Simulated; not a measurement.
# Ba2Cd: response to strain

Ba2Cd is deformed so: zz strain of -2 %. What stress and forces result, by LAPW, PAW and all-electron datasets made for the crystal?

Program: an electronic-structure code. Level of theory: DFT PBEsol, scalar-relativistic. These are calculated values, not measurements.

### Step 1. The system as given

It takes space group I4/mmm (No. 139, tetragonal). Conventional cell: a = 4.272 Å, b = 4.272 Å, c = 15.200 Å, α = 90.00°, β = 90.00°, γ = 90.00°. Ba (site symmetry 4mm) has 4 Cd at 3.61 Å and 1 Ba at 3.95 Å in its first shell of neighbours. Cd (site symmetry 4/mmm) is surrounded by 8 Ba at 3.61 Å.

Structure file:

```xyz
3
Lattice="-2.1360 2.1360 7.6000 2.1360 -2.1360 7.6000 2.1360 2.1360 -7.6000" Properties=species:S:1:pos:R:3 pbc="T T T"
Ba    0.0000    0.0000    5.6240
Ba    0.0000    0.0000    9.5760
Cd    0.0000    0.0000    0.0000
```

Atoms are numbered in the order of the input: Ba1, Ba2, Cd3.

### Step 2. The deformed structure

Space group I4/mmm before, I4/mmm after.

### Step 3. Full-potential LAPW

Input file input.yaml:

```yaml
crystal:
  lattice:
    - [-2.136, 2.136, 7.448]
    - [2.136, -2.136, 7.448]
    - [2.136, 2.136, -7.448]
  atoms:
    - { symbol: Ba, position: [0.37, 0.37, 0.0] }
    - { symbol: Ba, position: [0.63, 0.63, 0.0] }
    - { symbol: Cd, position: [0.0, 0.0, 0.0] }
kpoints:
  mp_grid: { grid: [14, 14, 14] }
  band_path:
    path:
      - [0.0, 0.0, 0.0]
      - [0.0, 0.0, 0.5]
      - [0.25, 0.25, 0.25]
      - [0.0, 0.5, 0.0]
      - [0.0, 0.0, 0.0]
      - [0.5, 0.5, -0.5]
      - [0.2705618965, 0.7294381035, -0.2705618965]
      - [-0.2705618965, 0.2705618965, 0.2705618965]
      - [0.0, 0.0, 0.0]
    npoints: 5
scf:
  occupations: { method: fermi_dirac, width: 0.05 }
hamiltonian:
  xc: pbesol
  pseudopotentials: { kind: all_electron, lapw: { basis_error: 0.0005 } }
output:
  forces: true
  stress: true
  eigenvalues: true
```

The run is started by

```
$ dft run input.yaml --threads 1 --pin off --max-ram 4096MiB --backend cpu --events-out ev --progress --plain --runs-dir out
```

The log of the run:

```text
LAPW: plane waves up to 6.048 Å⁻¹, error target 5.0e-4 eV per atom; small_component_spin mean_spin; Cd in spheres of 1.864 Å, 20 of its electrons in bands, Dirac shells []; Ba in spheres of 1.724 Å, 28 of its electrons in bands, Dirac shells []
Engine: dft
Pseudopotentials: kind: all_electron
Pseudopotential: Ba, LAPW, valence charge 28, Koelling and Harmon's equation, gaussian nucleus
Pseudopotential: Cd, LAPW, valence charge 20, Koelling and Harmon's equation, gaussian nucleus
Functional definition: PBEsol
  exchange = pbesol_x
  correlation = pbesol_c
Crystal: 3 atoms, lattice volume = 135.926 Å³
Basis set: ecut = 139.36109893261568 eV, 487 PW (Γ), FFT grids on a1+a3, a2+a3, a3, exchange–correlation at level 2
Bands: 46, of which v1, the nominal top of the filled ones, is band 38 counted from 1 (37 counted from 0)
Symmetry: 16 space group operations
Space group: I4/mmm (ITA 139), of the structure as read, at distance tolerance 5.1e-5 Å
k-points: 244 of 2744
Non-local potential: Ba, projectors of the file, none
Non-local potential: Cd, projectors of the file, none
Initial density: superposition of atomic densities (chi_scale 0.1, normalization cell, long waves kept (reshape's long-wave potential 0.08 eV rms))
Initial wavefunctions: plane waves of lowest kinetic energy (no species holds an atomic orbital)
Functional: x = pbesol(κ = 0.804, μ = 0.12345679012345678), c = pbesol(β = 0.046)
iter 1 solved again at ethr=6.53e-4 eV; its pass at ethr=1.00e-1 eV (dr2=4.96e-1 eV) is discarded
SCF iter   1: F=—  HF=-594736.731671 eV  |F-HF|=—  |Δ(HF+E_count)|=         —  Δρ=7.22e-3  dr2=4.96e-1  ethr=6.53e-4  ⟨swp⟩=2.7  Hψ=72990  notcnv=0
preconditioner: auto → Kerker (q_TF=auto, 2.476 Å⁻¹)  [metal: Δε(μ)=0.005 eV  Ē_g=11.016 eV  σ=0.050 eV  W_gap=0.03  n_scr=32 (ndim 8)  ℏωp=16.9 eV  f_vac=0.000  D(μ)=3.02/eV (n_scr^D=20)]
SCF iter   2: F=—  HF=-594736.630648 eV  |F-HF|=—  |Δ(HF+E_count)|=   1.01e-1  Δρ=6.89e-3  dr2=6.64e-1  ethr=6.53e-4  ⟨swp⟩=2.1  Hψ=38568  notcnv=0  defer=5
SCF iter   3: F=—  HF=-594736.571256 eV  |F-HF|=—  |Δ(HF+E_count)|=   5.94e-2  Δρ=5.63e-3  dr2=4.38e-1  ethr=6.53e-4  ⟨swp⟩=2.0  Hψ=32737  notcnv=0  defer=1
iter 4 solved again at ethr=4.51e-6 eV; its pass at ethr=5.76e-4 eV (dr2=3.43e-3 eV) is discarded
SCF iter   4: F=—  HF=-594736.506710 eV  |F-HF|=—  |Δ(HF+E_count)|=   6.45e-2  Δρ=5.83e-4  dr2=3.40e-3  ethr=4.51e-6  ⟨swp⟩=2.8  Hψ=60586  notcnv=0
SCF iter   5: F=—  HF=-594736.508117 eV  |F-HF|=—  |Δ(HF+E_count)|=         —  Δρ=4.50e-4  dr2=1.21e-3  ethr=4.48e-6  ⟨swp⟩=2.9  Hψ=37054  notcnv=0
the basis was enlarged: its passes take 228.9 KiB over the memory plan, 1 of 1 planned eigensolver slots
SCF iter   6: F=—  HF=-594736.506375 eV  |F-HF|=—  |Δ(HF+E_count)|=   1.74e-3  Δρ=1.29e-4  dr2=9.47e-5  ethr=1.59e-6  ⟨swp⟩=2.1  Hψ=36778  notcnv=0
SCF iter   7: F=—  HF=-594736.506355 eV  |F-HF|=—  |Δ(HF+E_count)|=   1.97e-5  Δρ=9.79e-5  dr2=4.21e-5  ethr=1.25e-7  ⟨swp⟩=2.0  Hψ=36751  notcnv=0
SCF iter   8: F=—  HF=-594736.506351 eV  |F-HF|=—  |Δ(HF+E_count)|=   4.60e-6  Δρ=3.32e-5  dr2=9.06e-6  ethr=5.54e-8  ⟨swp⟩=2.9  Hψ=37174  notcnv=0
SCF iter   9: F=—  HF=-594736.506350 eV  |F-HF|=—  |Δ(HF+E_count)|=   1.29e-6  Δρ=1.09e-5  dr2=4.14e-7  ethr=1.19e-8  ⟨swp⟩=2.0  Hψ=36751  notcnv=0
SCF iter  10: F=—  HF=-594736.506350 eV  |F-HF|=—  |Δ(HF+E_count)|=   2.06e-8  Δρ=6.89e-6  dr2=2.42e-7  ethr=5.44e-10  ⟨swp⟩=2.0  Hψ=36751  notcnv=0
SCF iter  11: F=-594736.506349 eV  HF=-594736.506349 eV  |F-HF|=2.11e-8  |Δ(HF+E_count)|=   3.09e-8  Δρ=2.65e-6  dr2=2.72e-8  ethr=3.18e-10  ⟨swp⟩=2.0  Hψ=36753  notcnv=0
SCF 1 converged in 11 iterations: F = -594736.506349 eV  dr2 = 2.72e-8
NSCF: frozen V_eff on 41 k-points
SCF converged after 11 iterations
Free energy (F): -594736.506349 eV
Harris-Foulkes:  -594736.506349 eV  (|F-HF|=2.11e-8)
Internal energy: -594736.479265 eV  (E = F + TS)
E sigma→0 (E₀):  -594736.492807 eV
Entropy (-TS):   -0.027084 eV (-9.028 meV/atom)
Fermi energy:    9.486595 eV
--- Per-component energies (eV) ---
  E_band       = -4981.874769
  E_kinetic    = 630921.533707
  E_xc         = -14747.918945
  E_electrostatic = -1210910.094027  (all electrons and nuclei)
  E_smearing   = -0.027084  (= −TS)
  E_closure    = 0.000000  (closes the sum)
  E_atoms      = -594730.387490  (free atoms, spherical and without spin; not in F)
  Σ components = -594736.506349   (vs F -594736.506349, Δ=0.00e0)
  Basis errors (estimates in eV, not in F): energy 2.0e-4 per atom: plane waves 1.8e-4 (9.9e-5 summed), levels above the bands 8.9e-34, relativity 3.8e-9, radial functions 2.4e-5, core shells 1.4e-10; eigenvalues (radial functions only) 6.6e-7; not estimated: angular momenta, meshes, grids; target (lapw.basis_error) 5.0e-4; muffin-tin radii Cd 1.864 Å, Ba 1.724 Å
--- Forces (eV/Å), atoms counted from 1 ---
  atom   1  Ba     0.00000000    -0.00000000    -0.04333337
  atom   2  Ba     0.00000000     0.00000000     0.04333337
  atom   3  Cd     0.00000000     0.00000000    -0.00000000
  max |Σ_I F_I| component: 1.73e-18 eV/Å
--- Stress (GPa, compression-positive) ---
       -0.683214       0.000000      -0.000000
        0.000000      -0.683214      -0.000000
       -0.000000      -0.000000      -0.291004
  P = ⅓ Tr σ = -0.5525 GPa (-5.525 kbar)
--- Band table (eV; the first three rows and the last of 244) ---
  k-point 0: bands = ["-228.6924", "-228.6924", "-165.9108", "-165.9108", "-165.9048", "-165.9048", "-165.9048", "-165.9048", "-92.9848", "-74.8369", "-74.8369", "-74.8305", "-74.8305", "-74.8300", "-74.8300", "-74.8300", "-74.8300", "-74.8246", "-74.8246", "-54.0621", "-54.0559", "-54.0559", "-19.0894", "-19.0359", "-4.6390", "-4.0710", "-4.0710", "-4.0700", "-4.0700", "-4.0076", "1.0000", "1.0632", "1.0655", "1.0820", "1.0820", "4.9173", "8.1810", "9.2323", "10.0986", "10.3336", "10.8230", "11.4442", "11.4442", "12.6626", "12.6626", "13.7441"]
  k-point 1: bands = ["-228.6924", "-228.6924", "-165.9108", "-165.9108", "-165.9048", "-165.9048", "-165.9048", "-165.9048", "-92.9848", "-74.8369", "-74.8369", "-74.8305", "-74.8305", "-74.8300", "-74.8300", "-74.8300", "-74.8300", "-74.8246", "-74.8246", "-54.0621", "-54.0559", "-54.0559", "-19.0866", "-19.0339", "-4.6285", "-4.0973", "-4.0883", "-4.0882", "-4.0880", "-4.0046", "1.0094", "1.0630", "1.0670", "1.0753", "1.0809", "5.0236", "8.3252", "9.1195", "10.1784", "10.2764", "10.8481", "11.4706", "11.6020", "12.4132", "12.5312", "13.4886"]
  k-point 2: bands = ["-228.6924", "-228.6924", "-165.9108", "-165.9108", "-165.9048", "-165.9048", "-165.9048", "-165.9048", "-92.9848", "-74.8369", "-74.8369", "-74.8305", "-74.8305", "-74.8300", "-74.8300", "-74.8300", "-74.8300", "-74.8246", "-74.8246", "-54.0621", "-54.0559", "-54.0559", "-19.0787", "-19.0284", "-4.5998", "-4.1663", "-4.1380", "-4.1358", "-4.1329", "-4.0022", "1.0352", "1.0581", "1.0604", "1.0751", "1.0781", "5.3126", "8.7193", "8.9331", "10.0871", "10.3879", "10.9241", "11.5488", "11.6108", "12.0331", "12.2685", "13.1434"]
  k-point 243: bands = ["-228.6924", "-228.6924", "-165.9108", "-165.9108", "-165.9048", "-165.9048", "-165.9048", "-165.9048", "-92.9848", "-74.8369", "-74.8369", "-74.8305", "-74.8305", "-74.8300", "-74.8300", "-74.8300", "-74.8300", "-74.8246", "-74.8246", "-54.0621", "-54.0559", "-54.0559", "-19.0746", "-19.0510", "-4.4789", "-4.1906", "-4.1127", "-4.1127", "-4.0276", "-4.0276", "0.9999", "1.0610", "1.0655", "1.0822", "1.0822", "5.1988", "7.3413", "9.8433", "9.8951", "10.7317", "11.0012", "11.0828", "11.0828", "13.8363", "13.8840", "13.8840"]
```

It took 3.8 min on 1 thread of Arm Neoverse V1, shared host; peak memory 1.4 GiB.

This run gives: pressure -0.55 GPa; no gap; largest force 0.043 eV/Å.

### Step 4. PAW on the default files

Input file input.yaml:

```yaml
crystal:
  lattice:
    - [-2.136, 2.136, 7.448]
    - [2.136, -2.136, 7.448]
    - [2.136, 2.136, -7.448]
  atoms:
    - { symbol: Ba, position: [0.37, 0.37, 0.0] }
    - { symbol: Ba, position: [0.63, 0.63, 0.0] }
    - { symbol: Cd, position: [0.0, 0.0, 0.0] }
kpoints:
  mp_grid: { grid: [14, 14, 14] }
scf:
  occupations: { method: fermi_dirac, width: 0.05 }
hamiltonian:
  xc: pbesol
  pseudopotentials: { kind: paw }
output:
  forces: true
  stress: true
  eigenvalues: true
  efg: { contact_densities: true }
```

The run is started by

```
$ dft run input.yaml --threads 1 --pin off --max-ram 4096MiB --backend cpu --events-out ev --progress --plain --runs-dir out
```

The log of the run:

```text
basis.fft_grid_basis auto: the FFT boxes are laid along the combinations [[1, 0, 1], [0, 1, 1], [0, 0, 1]] of the cell's own vectors, 4.272, 4.272 and 8.037 Å long. The dense box has 30×30×54 points. Along the cell's own vectors, as sized, it would have 54×54×54, 3.24 times as many. Of the 16 symmetry operations that the crystal satisfies within crystal.symmetry.tolerance (time reversal apart; of a slab, those that keep its plane) the dense box along the cell's own vectors carries 16, and the one as laid loses 12 of those. basis.fft_grid_basis: typed keeps the cell's own vectors: state it where this run's energies or levels are differenced outside the engine with another run's, or held beside a run that keeps those vectors.
Cd, Ba: output.efg is read without spin–orbit coupling, which moves field gradients at and beside such atoms by some per cent and up to a factor of two; PAW files take it under magnetization.noncollinear and magnetization.spin_orbit
Engine: dft
Pseudopotentials: kind: paw
Pseudopotential: Ba, paw, valence charge 10, recommended cutoff 420 eV (normal)
Pseudopotential: Cd, paw, valence charge 20, recommended cutoff 420 eV (normal)
Functional definition: PBEsol
  exchange = pbesol_x
  correlation = pbesol_c
Crystal: 3 atoms, lattice volume = 135.926 Å³
Basis set: ecut = 420 eV, 2649 PW (Γ), FFT grids on a1+a3, a2+a3, a3, exchange–correlation on 60×60×108 points (8 copies of the dense FFT grid, shifted against one another)
Bands: 24, of which v1, the nominal top of the filled ones, is band 20 counted from 1 (19 counted from 0)
Symmetry: 16 space group operations
Space group: I4/mmm (ITA 139), of the structure as read, at distance tolerance 5.1e-5 Å
k-points: 244 of 2744
Non-local potential: Ba, projectors of the file, l = 0: 3, l = 1: 2, l = 2: 2, l = 3: 2
Non-local potential: Cd, projectors of the file, l = 0: 3, l = 1: 2, l = 2: 2, l = 3: 1
PAW form: soft (Blöchl's): semilocal exchange-correlation on the pseudo side does not see the compensation charge
PAW frozen core: Ba, regenerated for the run's functional, and the local potential with it (the file was generated under x = pbe(κ = 0.804, μ = 0.2195149727645171), c = pbe(β = 0.06672455060314922))
PAW frozen core: Cd, regenerated for the run's functional, and the local potential with it (the file was generated under x = pbe(κ = 0.804, μ = 0.2195149727645171), c = pbe(β = 0.06672455060314922))
PAW one-centre angular grid: Ba, 194 points (default); XC on 64 Gauss nodes
PAW one-centre angular grid: Cd, 590 points (default); XC on 64 Gauss nodes
Initial density: superposition of atomic densities (neutral atoms: chi_scale 0, normalization atom), corrected by the library's trained network
Initial wavefunctions: pseudopotential atomic-orbital guess
Functional: x = pbesol(κ = 0.804, μ = 0.12345679012345678), c = pbesol(β = 0.046)
SCF iter   1: F=—  HF=-19909.963488 eV  |F-HF|=—  |Δ(HF+E_count)|=         —  Δρ=2.44e-3  dr2=1.04e-2  ethr=1.77e-3  ⟨swp⟩=7.2  Hψ=30540  notcnv=0
preconditioner: auto → Kerker (q_TF=auto, 2.225 Å⁻¹)  [metal: Δε(μ)=0.001 eV  Ē_g=10.256 eV  σ=0.050 eV  W_gap=0.00  n_scr=24 (ndim 8)  ℏωp=16.9 eV  f_vac=0.000  D(μ)=3.42/eV (n_scr^D=24)]
SCF iter   2: F=—  HF=-19909.962385 eV  |F-HF|=—  |Δ(HF+E_count)|=   1.10e-3  Δρ=9.53e-4  dr2=3.16e-3  ethr=2.61e-5  ⟨swp⟩=2.1  Hψ=12293  notcnv=0
SCF iter   3: F=—  HF=-19909.962068 eV  |F-HF|=—  |Δ(HF+E_count)|=   3.16e-4  Δρ=3.75e-4  dr2=8.10e-4  ethr=7.91e-6  ⟨swp⟩=1.7  Hψ=6381  notcnv=0
SCF iter   4: F=—  HF=-19909.961952 eV  |F-HF|=—  |Δ(HF+E_count)|=   1.16e-4  Δρ=9.94e-5  dr2=2.44e-5  ethr=2.02e-6  ⟨swp⟩=2.3  Hψ=8676  notcnv=0
SCF iter   5: F=—  HF=-19909.961958 eV  |F-HF|=—  |Δ(HF+E_count)|=   6.00e-6  Δρ=2.80e-5  dr2=9.13e-7  ethr=6.09e-8  ⟨swp⟩=2.0  Hψ=10628  notcnv=0
SCF iter   6: F=-19909.961958 eV  HF=-19909.961958 eV  |F-HF|=3.65e-8  |Δ(HF+E_count)|=   7.35e-9  Δρ=6.40e-6  dr2=8.38e-8  ethr=2.50e-10  ⟨swp⟩=8.3  Hψ=33237  notcnv=0
SCF 1 converged in 6 iterations: F = -19909.961958 eV  dr2 = 8.38e-8
SCF converged after 6 iterations
Free energy (F): -19909.961958 eV
Harris-Foulkes:  -19909.961958 eV  (|F-HF|=3.65e-8)
Internal energy: -19909.934872 eV  (E = F + TS)
E sigma→0 (E₀):  -19909.948415 eV
Entropy (-TS):   -0.027086 eV (-9.029 meV/atom)
Fermi energy:    7.599137 eV
--- Per-component energies (eV) ---
  E_band       = -655.143045
  E_kinetic    = 839.920062
  E_local      = -5602.427715  (includes V_loc(G=0)·N_el)
  E_nonlocal   = 151.091409
  E_hartree    = 2528.549393
  E_xc         = -507.258292
  E_vxc        = -489.754061  (∫ρ·V_xc dr)
  E_paw        = -14293.044327  (= ΣΔE_a)
  E_vpaw       = -611.055342  (= ΣTr[D̂ρ^β])
  E_aug_tail   = 0.000008  (compensation charges beyond the density's cutoff)
  E_ewald      = -3027.410237
  E_core_change = 0.644826  (= ΣΔE_core)
  E_smearing   = -0.027086  (= −TS)
  E_closure    = -0.000000  (closes the sum)
  Σ components = -19909.961958   (vs F -19909.961958, Δ=0.00e0)
--- Forces (eV/Å), atoms counted from 1 ---
  atom   1  Ba     0.00000000    -0.00000000    -0.04364575
  atom   2  Ba     0.00000000    -0.00000000     0.04364575
  atom   3  Cd     0.00000000     0.00000000     0.00000000
  max |Σ_I F_I| component: 1.39e-17 eV/Å
--- Stress (GPa, compression-positive) ---
       -0.683870       0.000000       0.000000
        0.000000      -0.683870       0.000000
        0.000000       0.000000      -0.290814
  P = ⅓ Tr σ = -0.5529 GPa (-5.529 kbar)
--- PAW observables at the nuclei: V_zz in 10²¹ V/m², potentials from the cell's mean, atoms counted from 1 ---
  atom   1  Ba V_zz =    +2.199284   η = 0.0000   by run symmetry: allowed
            electrostatic potential = -9620.922363 V   contact ρ = 2062673.649299 e/Å³
  atom   2  Ba V_zz =    +2.199284   η = 0.0000   by run symmetry: allowed
            electrostatic potential = -9620.922363 V   contact ρ = 2062673.649299 e/Å³
  atom   3  Cd V_zz =    +1.720942   η = 0.0000   by run symmetry: allowed
            electrostatic potential = -7704.393830 V   contact ρ = 1034461.454144 e/Å³
--- Band table (eV; the first three rows and the last of 244) ---
  k-point 0: bands = ["-94.8773", "-55.9533", "-55.9470", "-55.9470", "-20.9773", "-20.9238", "-6.5266", "-5.9583", "-5.9583", "-5.9573", "-5.9573", "-5.8952", "-0.8869", "-0.8238", "-0.8215", "-0.8050", "-0.8050", "3.0295", "6.2933", "7.3450", "8.2113", "8.4461", "8.9356", "9.5571"]
  k-point 1: bands = ["-94.8773", "-55.9533", "-55.9470", "-55.9470", "-20.9745", "-20.9219", "-6.5161", "-5.9845", "-5.9755", "-5.9755", "-5.9753", "-5.8923", "-0.8776", "-0.8239", "-0.8200", "-0.8117", "-0.8061", "3.1358", "6.4376", "7.2322", "8.2910", "8.3890", "8.9607", "9.5834"]
  k-point 2: bands = ["-94.8773", "-55.9533", "-55.9470", "-55.9470", "-20.9666", "-20.9163", "-6.4874", "-6.0536", "-6.0253", "-6.0230", "-6.0202", "-5.8899", "-0.8517", "-0.8289", "-0.8266", "-0.8119", "-0.8089", "3.4249", "6.8317", "7.0457", "8.1997", "8.5005", "9.0368", "9.6614"]
  k-point 243: bands = ["-94.8773", "-55.9533", "-55.9470", "-55.9470", "-20.9625", "-20.9389", "-6.3664", "-6.0783", "-6.0000", "-6.0000", "-5.9148", "-5.9148", "-0.8870", "-0.8261", "-0.8215", "-0.8048", "-0.8048", "3.3109", "5.4540", "7.9558", "8.0076", "8.8444", "9.1135", "9.1956"]
```

It took 50 s on 1 thread of Arm Neoverse V1, shared host; peak memory 0.83 GiB.

Result: pressure -0.55 GPa; no gap; largest force 0.044 eV/Å; Vzz Ba1 2.20 (η = 0.00), Cd3 1.72 (η = 0.00) (10²¹ V/m²).

(Part 1 of 2 ends here.)
